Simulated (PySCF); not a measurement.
# From one method to the next for BiP

What do other methods print for BiP?

Computed with PySCF 2.14.0. Level: each script names its method and basis.

5 further runs of the same task are left out: 1 for a known fault of the program, 4 that didn't finish.

## 1. Where the work starts

BiP: 2 atoms, charge 0, spin multiplicity 1.

Bond lengths: Bi1–P2 2.525 Å.

## 2. Base script

input.py

```python
from pyscf import gto, scf, mp

mol = gto.M(
    atom='Bi 0 0 0; P 0 0 2.525',
    basis='def2-svpd',
    ecp={'Bi': 'def2-svpd'},
    charge=0,
    spin=0,
    verbose=4,
)
mf = scf.RHF(mol)
mf.kernel()
mp.MP2(mf, frozen=9).kernel()
mf.dip_moment()
print('orbital energies (hartree):', mf.mo_energy[..., max(0, mol.nelec[1]-3):mol.nelec[0]+3].round(4))
```

The run is started by

```console
OMP_NUM_THREADS=1 python input.py
```

Log, shortened:

```text
[lines on the frontier levels of each cycle are left out]
PySCF version 2.14.0

[INPUT] verbose = 4
[INPUT] num. atoms = 2
[INPUT] num. electrons = 38
[INPUT] charge = 0
[INPUT] spin (= nelec alpha-beta = 2S) = 0
[INPUT] symmetry False subgroup None
[INPUT] Mole.unit = angstrom
[INPUT] Symbol           X                Y                Z      unit          X                Y                Z       unit  Magmom
[INPUT]  1 Bi     0.000000000000   0.000000000000   0.000000000000 AA    0.000000000000   0.000000000000   0.000000000000 Bohr   0.0
[INPUT]  2 P      0.000000000000   0.000000000000   2.525000000000 AA    0.000000000000   0.000000000000   4.771558464527 Bohr   0.0

nuclear repulsion = 72.3034208979802
number of shells = 22
number of NR pGTOs = 109
number of NR cGTOs = 56
basis = def2-svpd
ecp = {'Bi': 'def2-svpd'}

******** <class 'pyscf.scf.hf.RHF'> ********
method = RHF
initial guess = minao
damping factor = 0
level_shift factor = 0
DIIS = <class 'pyscf.scf.diis.CDIIS'>
diis_start_cycle = 1
diis_space = 8
diis_damp = 0
SCF conv_tol = 1e-09
SCF conv_tol_grad = None
SCF max_cycles = 50
direct_scf = True
direct_scf_tol = 1e-13
Set gradient conv threshold to 3.16228e-05
Initial guess from minao.
init E= -526.780374929654
cycle= 1 E= -552.28255018159  delta_E= -25.5  |g|= 2.08  |ddm|= 12.7
cycle= 2 E= -551.099765224618  delta_E= 1.18  |g|= 2.76  |ddm|= 7.02
cycle= 3 E= -554.107541554926  delta_E= -3.01  |g|= 0.304  |ddm|= 4.32
cycle= 4 E= -554.128417966757  delta_E= -0.0209  |g|= 0.156  |ddm|= 0.557
cycle= 5 E= -554.139563757193  delta_E= -0.0111  |g|= 0.0323  |ddm|= 0.232
cycle= 6 E= -554.140115026508  delta_E= -0.000551  |g|= 0.0117  |ddm|= 0.0681
cycle= 7 E= -554.140184783615  delta_E= -6.98e-05  |g|= 0.00551  |ddm|= 0.025
cycle= 8 E= -554.140203669569  delta_E= -1.89e-05  |g|= 0.00103  |ddm|= 0.0131
cycle= 9 E= -554.140205864454  delta_E= -2.19e-06  |g|= 0.000939  |ddm|= 0.00476
cycle= 10 E= -554.140207022654  delta_E= -1.16e-06  |g|= 0.000137  |ddm|= 0.00512
cycle= 11 E= -554.140207055503  delta_E= -3.28e-08  |g|= 1.99e-05  |ddm|= 0.001
cycle= 12 E= -554.140207056117  delta_E= -6.14e-10  |g|= 2.76e-06  |ddm|= 0.000131
Extra cycle  E= -554.140207056123  delta_E= -5.57e-12  |g|= 1.2e-06  |ddm|= 8.85e-06
converged SCF energy = -554.140207056123

******** <class 'pyscf.mp.mp2.RMP2'> ********
nocc = 10, nmo = 47
frozen orbitals 9
E(RMP2) = -554.418620349411  E_corr = -0.278413293288312
E(SCS-RMP2) = -554.40495765179  E_corr = -0.264750595666793
E_corr(same-spin) = -0.0800138726298248
E_corr(oppo-spin) = -0.198399420658487
Dipole moment(X, Y, Z, Debye): -0.00000, -0.00000, -2.59366
orbital energies (hartree): [-0.3437 -0.2887 -0.2887 -0.0175 -0.0175  0.0659]
```

It took 1.2 s on 1 thread of Arm Neoverse V1, shared host; peak memory 0.13 GiB.

In short: E(SCF) = -554.140207 Eh, 12 cycles, E(MP2) − E(SCF) = -0.27841 Eh, μ = 2.59 D (of the SCF density).

The bond length is a typed value, not an optimised one.

## 3. TDA

Edit 1 changes step after the SCF: mp2 → tda; number of roots: none → 4.

Edit input.py of step 2 so:

```diff
@@ -1,2 +1,2 @@
-from pyscf import gto, scf, mp
+from pyscf import gto, scf, tdscf
 
@@ -12,3 +12,6 @@
 mf.kernel()
-mp.MP2(mf, frozen=9).kernel()
+td = tdscf.TDA(mf)
+td.nstates = 4
+td.kernel()
+td.analyze(verbose=3)
 mf.dip_moment()
```

The run is started by

```console
OMP_NUM_THREADS=1 python input.py
```

Log, shortened:

```text
[lines on the frontier levels of each cycle are left out]
[... 36 set-up lines left out, the same as in an earlier log ...]
init E= -526.780374929654
cycle= 1 E= -552.28255018159  delta_E= -25.5  |g|= 2.08  |ddm|= 12.7
cycle= 2 E= -551.099765224618  delta_E= 1.18  |g|= 2.76  |ddm|= 7.02
cycle= 3 E= -554.107541554926  delta_E= -3.01  |g|= 0.304  |ddm|= 4.32
cycle= 4 E= -554.128417966757  delta_E= -0.0209  |g|= 0.156  |ddm|= 0.557
cycle= 5 E= -554.139563757193  delta_E= -0.0111  |g|= 0.0323  |ddm|= 0.232
cycle= 6 E= -554.140115026508  delta_E= -0.000551  |g|= 0.0117  |ddm|= 0.0681
cycle= 7 E= -554.140184783615  delta_E= -6.98e-05  |g|= 0.00551  |ddm|= 0.025
cycle= 8 E= -554.140203669569  delta_E= -1.89e-05  |g|= 0.00103  |ddm|= 0.0131
cycle= 9 E= -554.140205864454  delta_E= -2.19e-06  |g|= 0.000939  |ddm|= 0.00476
cycle= 10 E= -554.140207022654  delta_E= -1.16e-06  |g|= 0.000137  |ddm|= 0.00512
cycle= 11 E= -554.140207055503  delta_E= -3.28e-08  |g|= 1.99e-05  |ddm|= 0.001
cycle= 12 E= -554.140207056117  delta_E= -6.14e-10  |g|= 2.76e-06  |ddm|= 0.000131
Extra cycle  E= -554.140207056123  delta_E= -5.57e-12  |g|= 1.2e-06  |ddm|= 8.85e-06
converged SCF energy = -554.140207056123

******** <class 'pyscf.tdscf.rhf.TDA'> for <class 'pyscf.scf.hf.RHF'> ********
nstates = 4 singlet
deg_eia_thresh = 1.000e-03
wfnsym = None
conv_tol = 1e-05
eigh lindep = 1e-12
eigh level_shift = 0
eigh max_cycle = 100

Excitation energies (eV)
[1.00286791 1.38497353 1.38497353 4.04812799]

** Singlet excitation energies and oscillator strengths **
Excited State   1:      1.00287 eV   1236.30 nm  f=0.0000
Excited State   2:      1.38497 eV    895.21 nm  f=0.0000
Excited State   3:      1.38497 eV    895.21 nm  f=0.0000
Excited State   4:      4.04813 eV    306.28 nm  f=0.1150
Dipole moment(X, Y, Z, Debye): -0.00000, -0.00000, -2.59366
orbital energies (hartree): [-0.3437 -0.2887 -0.2887 -0.0175 -0.0175  0.0659]
```

Run time: 2.2 s. Hardware: 1 thread of Arm Neoverse V1, shared host.

This run: E(SCF) = -554.140207 Eh (no change), 12 cycles, μ = 2.59 D, excitations 1.00, 1.38, 1.38, 4.05 eV.

Spectrum from the printed roots.

```tsv
excitation energy (eV)	relative intensity
4.05	100
```

## 4. O3lyp (RKS)

Edit 2 changes functional: none (Hartree–Fock) → o3lyp; SCF type: RHF → RKS; step after the SCF: mp2 → analyze.

Edit input.py of step 2 so:

```diff
@@ -1,2 +1,2 @@
-from pyscf import gto, scf, mp
+from pyscf import gto, dft
 
@@ -10,5 +10,5 @@
 )
-mf = scf.RHF(mol)
+mf = dft.RKS(mol, xc='o3lyp')
 mf.kernel()
-mp.MP2(mf, frozen=9).kernel()
+mf.mulliken_pop()
 mf.dip_moment()
```

The run is started by

```console
OMP_NUM_THREADS=1 python input.py
```

Log:

```text
[... 20 set-up lines left out, the same as in an earlier log ...]
******** <class 'pyscf.dft.rks.RKS'> ********
method = RKS
[... 12 set-up lines left out, the same as in an earlier log ...]
XC library pyscf.dft.libxc version 7.0.0
    S. Lehtola, C. Steigemann, M. J.T. Oliveira, and M. A.L. Marques.,  SoftwareX 7, 1–5 (2018)
XC functionals = o3lyp
    W.-M. Hoe, A. J. Cohen, and N. C. Handy.,  Chem. Phys. Lett. 341, 319–328 (2001)
    A. J. Cohen and N. C. Handy.,  Mol. Phys. 99, 607 (2001)
radial grids:
    Treutler-Ahlrichs [JCP 102, 346 (1995); DOI:10.1063/1.469408] (M4) radial grids
[... 1 set-up line left out, the same as in an earlier log ...]
becke partition: Becke, JCP 88, 2547 (1988); DOI:10.1063/1.454033
pruning grids: <function nwchem_prune>
grids dens level: 3
symmetrized grids: False
atomic radii adjust function: <function treutler_atomic_radii_adjust>
small_rho_cutoff = 0
[... 2 set-up lines left out, the same as in an earlier log ...]
tot grids = 42624
init E= -529.513403102254
  HOMO = -0.74655081446177  LUMO = -0.513519248963788  gap/eV = 6.34111
cycle= 1 E= -553.201136458453  delta_E= -23.7  |g|= 2.49  |ddm|= 13.6
  HOMO = -0.14652492566584  LUMO = 0.0281924854914394  gap/eV = 4.75430
cycle= 2 E= -488.922493425726  delta_E= 64.3  |g|=  8.8  |ddm|= 24.2
  HOMO = -0.266870634728072  LUMO = -0.0449121546087479  gap/eV = 6.03980
cycle= 3 E= -554.512282172132  delta_E= -65.6  |g|= 1.62  |ddm|= 22.8
  HOMO = -0.119147662231769  LUMO = -0.0042743963125294  gap/eV = 3.12586
cycle= 4 E= -554.959814969733  delta_E= -0.448  |g|= 1.24  |ddm|= 3.94
  HOMO = -0.26321099598498  LUMO = -0.108528592805863  gap/eV = 4.20912
cycle= 5 E= -555.390042859339  delta_E= -0.43  |g|= 1.07  |ddm|= 3.37
  HOMO = -0.24232184978098  LUMO = -0.133909627944756  gap/eV = 2.95005
cycle= 6 E= -555.746136376274  delta_E= -0.356  |g|= 0.809  |ddm|= 0.799
  HOMO = -0.251953634156061  LUMO = -0.132778518536166  gap/eV = 3.24292
cycle= 7 E= -555.757741381533  delta_E= -0.0116  |g|= 0.797  |ddm|= 0.179
  HOMO = -0.241531712558353  LUMO = -0.106964509512407  gap/eV = 3.66176
cycle= 8 E= -555.590564802234  delta_E= 0.167  |g|= 0.937  |ddm|= 0.372
  HOMO = -0.242299075097407  LUMO = -0.105971145729762  gap/eV = 3.70967
cycle= 9 E= -555.574320238666  delta_E= 0.0162  |g|= 0.95  |ddm|= 0.0254
  HOMO = -0.224834905898984  LUMO = -0.113761456550303  gap/eV = 3.02246
cycle= 10 E= -555.86224705004  delta_E= -0.288  |g|= 0.654  |ddm|= 0.484
  HOMO = -0.222124365279531  LUMO = -0.125585253465194  gap/eV = 2.62696
cycle= 11 E= -556.065997102712  delta_E= -0.204  |g|= 0.135  |ddm|= 0.658
  HOMO = -0.215065863349174  LUMO = -0.121314231174126  gap/eV = 2.55111
cycle= 12 E= -556.07483098886  delta_E= -0.00883  |g|= 0.0077  |ddm|= 0.175
  HOMO = -0.213541933457742  LUMO = -0.11972860245741  gap/eV = 2.55279
cycle= 13 E= -556.074852723738  delta_E= -2.17e-05  |g|= 0.00101  |ddm|= 0.014
  HOMO = -0.213757800746398  LUMO = -0.11993467969475  gap/eV = 2.55306
cycle= 14 E= -556.07485288787  delta_E= -1.64e-07  |g|= 0.000696  |ddm|= 0.00205
  HOMO = -0.213742824325732  LUMO = -0.11992848710103  gap/eV = 2.55282
cycle= 15 E= -556.074853090033  delta_E= -2.02e-07  |g|= 0.000188  |ddm|= 0.00101
  HOMO = -0.213744755232695  LUMO = -0.119929850005998  gap/eV = 2.55283
cycle= 16 E= -556.074853105536  delta_E= -1.55e-08  |g|= 5.1e-06  |ddm|= 0.000205
  HOMO = -0.213744863576113  LUMO = -0.119929923508894  gap/eV = 2.55283
cycle= 17 E= -556.074853105549  delta_E= -1.32e-11  |g|= 3.46e-07  |ddm|= 7.02e-06
  HOMO = -0.213744838836755  LUMO = -0.119929881100086  gap/eV = 2.55284
Extra cycle  E= -556.074853105548  delta_E= 1.36e-12  |g|= 1.69e-06  |ddm|= 2.29e-06
converged SCF energy = -556.074853105548
 ** Mulliken pop  **
pop of  0 Bi 5s           2.93475
pop of  0 Bi 6s          -0.86385
pop of  0 Bi 7s           1.38502
pop of  0 Bi 8s           0.45094
pop of  0 Bi 9s           0.01450
pop of  0 Bi 5px          1.57210
pop of  0 Bi 5py          1.57210
pop of  0 Bi 5pz          1.56871
pop of  0 Bi 6px          0.42851
pop of  0 Bi 6py          0.42851
pop of  0 Bi 6pz          0.43516
pop of  0 Bi 7px          0.44727
pop of  0 Bi 7py          0.44727
pop of  0 Bi 7pz          0.60448
pop of  0 Bi 8px          0.49670
pop of  0 Bi 8py          0.49670
pop of  0 Bi 8pz          0.31632
pop of  0 Bi 5dxy         1.94348
pop of  0 Bi 5dyz         1.94205
pop of  0 Bi 5dz^2        1.94012
pop of  0 Bi 5dxz         1.94205
pop of  0 Bi 5dx2-y2      1.94348
pop of  0 Bi 6dxy         0.05737
pop of  0 Bi 6dyz         0.06850
pop of  0 Bi 6dz^2        0.07691
pop of  0 Bi 6dxz         0.06850
pop of  0 Bi 6dx2-y2      0.05737
pop of  0 Bi 7dxy        -0.00088
pop of  0 Bi 7dyz         0.01323
pop of  0 Bi 7dz^2       -0.00122
pop of  0 Bi 7dxz         0.01323
pop of  0 Bi 7dx2-y2     -0.00088
pop of  1 P 1s            1.99942
pop of  1 P 2s            1.98631
pop of  1 P 3s            1.35188
pop of  1 P 4s            0.56602
pop of  1 P 5s            0.08617
pop of  1 P 2px           1.97436
pop of  1 P 2py           1.97436
pop of  1 P 2pz           1.97563
pop of  1 P 3px           0.38847
pop of  1 P 3py           0.38847
pop of  1 P 3pz           0.48307
pop of  1 P 4px           0.65603
pop of  1 P 4py           0.65603
pop of  1 P 4pz           0.67036
pop of  1 P 3dxy          0.00000
pop of  1 P 3dyz          0.00544
pop of  1 P 3dz^2         0.01089
pop of  1 P 3dxz          0.00544
pop of  1 P 3dx2-y2       0.00000
pop of  1 P 4dxy          0.00003
pop of  1 P 4dyz          0.00734
pop of  1 P 4dz^2         0.00842
pop of  1 P 4dxz          0.00734
pop of  1 P 4dx2-y2       0.00003
 ** Mulliken atomic charges  **
charge of    0Bi =      0.20150
charge of    1P =     -0.20150
Dipole moment(X, Y, Z, Debye): -0.00000,  0.00000, -2.37984
orbital energies (hartree): [-0.2429 -0.2137 -0.2137 -0.1199 -0.1199 -0.0302]
```

Run time: 3.4 s. Hardware: 1 thread of Arm Neoverse V1, shared host; peak memory 0.21 GiB.

Result: E(SCF) = -556.074853 Eh, μ = 2.38 D.

## 5. Population analysis

Edit 3 changes step after the SCF: mp2 → analyze.

Edit input.py of step 2 so:

```diff
@@ -1,2 +1,2 @@
-from pyscf import gto, scf, mp
+from pyscf import gto, scf
 
@@ -12,3 +12,3 @@
 mf.kernel()
-mp.MP2(mf, frozen=9).kernel()
+mf.mulliken_pop()
 mf.dip_moment()
```

The run is started by

```console
OMP_NUM_THREADS=1 python input.py
```

Log:

```text
[... 36 set-up lines left out, the same as in an earlier log ...]
init E= -526.780374929654
  HOMO = -0.733001063499427  LUMO = -0.464847525212343  gap/eV = 7.29683
cycle= 1 E= -552.28255018159  delta_E= -25.5  |g|= 2.08  |ddm|= 12.7
  HOMO = -0.163319587814946  LUMO = -0.0609137692301189  gap/eV = 2.78660
cycle= 2 E= -551.099765224618  delta_E= 1.18  |g|= 2.76  |ddm|= 7.02
  HOMO = -0.176606817751885  LUMO = -0.0319033447468514  gap/eV = 3.93758
cycle= 3 E= -554.107541554926  delta_E= -3.01  |g|= 0.304  |ddm|= 4.32
  HOMO = -0.290254781871694  LUMO = -0.0221627785000627  gap/eV = 7.29515
cycle= 4 E= -554.128417966757  delta_E= -0.0209  |g|= 0.156  |ddm|= 0.557
  HOMO = -0.282239108998388  LUMO = -0.0161341879460193  gap/eV = 7.24108
cycle= 5 E= -554.139563757193  delta_E= -0.0111  |g|= 0.0323  |ddm|= 0.232
  HOMO = -0.290115724922115  LUMO = -0.0192174484229424  gap/eV = 7.37152
cycle= 6 E= -554.140115026508  delta_E= -0.000551  |g|= 0.0117  |ddm|= 0.0681
  HOMO = -0.288568442692253  LUMO = -0.0175697275645778  gap/eV = 7.37425
cycle= 7 E= -554.140184783615  delta_E= -6.98e-05  |g|= 0.00551  |ddm|= 0.025
  HOMO = -0.28885054333699  LUMO = -0.0175370354297728  gap/eV = 7.38282
cycle= 8 E= -554.140203669569  delta_E= -1.89e-05  |g|= 0.00103  |ddm|= 0.0131
  HOMO = -0.288748840841378  LUMO = -0.0174950064262659  gap/eV = 7.38119
cycle= 9 E= -554.140205864454  delta_E= -2.19e-06  |g|= 0.000939  |ddm|= 0.00476
  HOMO = -0.288742279711832  LUMO = -0.0174710275376926  gap/eV = 7.38167
cycle= 10 E= -554.140207022654  delta_E= -1.16e-06  |g|= 0.000137  |ddm|= 0.00512
  HOMO = -0.288750170214109  LUMO = -0.0174748011867725  gap/eV = 7.38178
cycle= 11 E= -554.140207055503  delta_E= -3.28e-08  |g|= 1.99e-05  |ddm|= 0.001
  HOMO = -0.288749606300721  LUMO = -0.0174775078305459  gap/eV = 7.38169
cycle= 12 E= -554.140207056117  delta_E= -6.14e-10  |g|= 2.76e-06  |ddm|= 0.000131
  HOMO = -0.288749487491363  LUMO = -0.0174773910761635  gap/eV = 7.38169
Extra cycle  E= -554.140207056123  delta_E= -5.57e-12  |g|= 1.2e-06  |ddm|= 8.85e-06
converged SCF energy = -554.140207056123
 ** Mulliken pop  **
pop of  0 Bi 5s           2.92002
pop of  0 Bi 6s          -0.86766
pop of  0 Bi 7s           1.21765
pop of  0 Bi 8s           0.63796
pop of  0 Bi 9s          -0.01116
pop of  0 Bi 5px          1.56781
pop of  0 Bi 5py          1.56781
pop of  0 Bi 5pz          1.56377
pop of  0 Bi 6px          0.42527
pop of  0 Bi 6py          0.42527
pop of  0 Bi 6pz          0.43401
pop of  0 Bi 7px          0.39332
pop of  0 Bi 7py          0.39332
pop of  0 Bi 7pz          0.58737
pop of  0 Bi 8px          0.55730
pop of  0 Bi 8py          0.55730
pop of  0 Bi 8pz          0.36541
pop of  0 Bi 5dxy         1.95481
pop of  0 Bi 5dyz         1.95270
pop of  0 Bi 5dz^2        1.95033
pop of  0 Bi 5dxz         1.95270
pop of  0 Bi 5dx2-y2      1.95481
pop of  0 Bi 6dxy         0.04512
pop of  0 Bi 6dyz         0.06264
pop of  0 Bi 6dz^2        0.06779
pop of  0 Bi 6dxz         0.06264
pop of  0 Bi 6dx2-y2      0.04512
pop of  0 Bi 7dxy        -0.00001
pop of  0 Bi 7dyz         0.03186
pop of  0 Bi 7dz^2        0.00027
pop of  0 Bi 7dxz         0.03186
pop of  0 Bi 7dx2-y2     -0.00001
pop of  1 P 1s            1.99949
pop of  1 P 2s            1.99262
pop of  1 P 3s            1.27725
pop of  1 P 4s            0.60516
pop of  1 P 5s            0.06399
pop of  1 P 2px           1.97706
pop of  1 P 2py           1.97706
pop of  1 P 2pz           1.97921
pop of  1 P 3px           0.33399
pop of  1 P 3py           0.33399
pop of  1 P 3pz           0.46617
pop of  1 P 4px           0.67580
pop of  1 P 4py           0.67580
pop of  1 P 4pz           0.73097
pop of  1 P 3dxy          0.00001
pop of  1 P 3dyz          0.00846
pop of  1 P 3dz^2         0.01278
pop of  1 P 3dxz          0.00846
pop of  1 P 3dx2-y2       0.00001
pop of  1 P 4dxy          0.00007
pop of  1 P 4dyz          0.01381
pop of  1 P 4dz^2         0.00659
pop of  1 P 4dxz          0.01381
pop of  1 P 4dx2-y2       0.00007
 ** Mulliken atomic charges  **
charge of    0Bi =      0.15262
charge of    1P =     -0.15262
Dipole moment(X, Y, Z, Debye): -0.00000, -0.00000, -2.59366
orbital energies (hartree): [-0.3437 -0.2887 -0.2887 -0.0175 -0.0175  0.0659]
```

It took 0.95 s on 1 thread of Arm Neoverse V1, shared host.

Result: E(SCF) = -554.140207 Eh (no change), 12 cycles, μ = 2.59 D.

## 6. TDA

Edit 4 changes step after the SCF: mp2 → tda; number of roots: none → 3.

Edit input.py of step 2 so:

```diff
@@ -1,2 +1,2 @@
-from pyscf import gto, scf, mp
+from pyscf import gto, scf, tdscf
 
@@ -12,3 +12,6 @@
 mf.kernel()
-mp.MP2(mf, frozen=9).kernel()
+td = tdscf.TDA(mf)
+td.nstates = 3
+td.kernel()
+td.analyze(verbose=3)
 mf.dip_moment()
```

The run is started by

```console
OMP_NUM_THREADS=1 python input.py
```

Log, shortened:

```text
[lines on the frontier levels of each cycle are left out]
[... 36 set-up lines left out, the same as in an earlier log ...]
init E= -526.780374929654
cycle= 1 E= -552.28255018159  delta_E= -25.5  |g|= 2.08  |ddm|= 12.7
cycle= 2 E= -551.099765224618  delta_E= 1.18  |g|= 2.76  |ddm|= 7.02
cycle= 3 E= -554.107541554926  delta_E= -3.01  |g|= 0.304  |ddm|= 4.32
cycle= 4 E= -554.128417966757  delta_E= -0.0209  |g|= 0.156  |ddm|= 0.557
cycle= 5 E= -554.139563757193  delta_E= -0.0111  |g|= 0.0323  |ddm|= 0.232
cycle= 6 E= -554.140115026508  delta_E= -0.000551  |g|= 0.0117  |ddm|= 0.0681
cycle= 7 E= -554.140184783615  delta_E= -6.98e-05  |g|= 0.00551  |ddm|= 0.025
cycle= 8 E= -554.140203669569  delta_E= -1.89e-05  |g|= 0.00103  |ddm|= 0.0131
cycle= 9 E= -554.140205864454  delta_E= -2.19e-06  |g|= 0.000939  |ddm|= 0.00476
cycle= 10 E= -554.140207022654  delta_E= -1.16e-06  |g|= 0.000137  |ddm|= 0.00512
cycle= 11 E= -554.140207055503  delta_E= -3.28e-08  |g|= 1.99e-05  |ddm|= 0.001
cycle= 12 E= -554.140207056117  delta_E= -6.14e-10  |g|= 2.76e-06  |ddm|= 0.000131
Extra cycle  E= -554.140207056123  delta_E= -5.57e-12  |g|= 1.2e-06  |ddm|= 8.85e-06
converged SCF energy = -554.140207056123

******** <class 'pyscf.tdscf.rhf.TDA'> for <class 'pyscf.scf.hf.RHF'> ********
nstates = 3 singlet
deg_eia_thresh = 1.000e-03
wfnsym = None
conv_tol = 1e-05
eigh lindep = 1e-12
eigh level_shift = 0
eigh max_cycle = 100

Excitation energies (eV)
[1.00286791 1.38497353 1.38497353]

** Singlet excitation energies and oscillator strengths **
Excited State   1:      1.00287 eV   1236.30 nm  f=0.0000
Excited State   2:      1.38497 eV    895.21 nm  f=0.0000
Excited State   3:      1.38497 eV    895.21 nm  f=0.0000
Dipole moment(X, Y, Z, Debye): -0.00000, -0.00000, -2.59366
orbital energies (hartree): [-0.3437 -0.2887 -0.2887 -0.0175 -0.0175  0.0659]
```

Run time: 1.7 s. Hardware: 1 thread of Arm Neoverse V1, shared host.

Outcome: E(SCF) = -554.140207 Eh (no change), 12 cycles, μ = 2.59 D, excitations 1.00, 1.38, 1.38 eV.

## 7. All runs together

| run | E(SCF) (hartree) | from base (eV) | cycles | gap (eV) | SCF dipole (D) | after the SCF |
| --- | --- | --- | --- | --- | --- | --- |
| base | -554.140207 | 0 | 12 | 7.38 | 2.59 | MP2 correlation -7.576 eV, core frozen |
| TDA | -554.140207 | 0.0000 | 12 | 7.38 | 2.59 | lowest root found 1.00 eV |
| o3lyp (RKS) | -556.074853 | not comparable | 17 | 2.55 | 2.38 | n/a |
| population analysis | -554.140207 | 0.0000 | 12 | 7.38 | 2.59 | n/a |
| TDA | -554.140207 | 0.0000 | 12 | 7.38 | 2.59 | lowest root found 1.00 eV |

Wall time on 1 thread of Arm Neoverse V1, shared host, start-up included: base 1.2 s; TDA 2.2 s; o3lyp (RKS) 3.4 s; population analysis 0.95 s; TDA 1.7 s.

A lower total energy from another functional means nothing by itself.
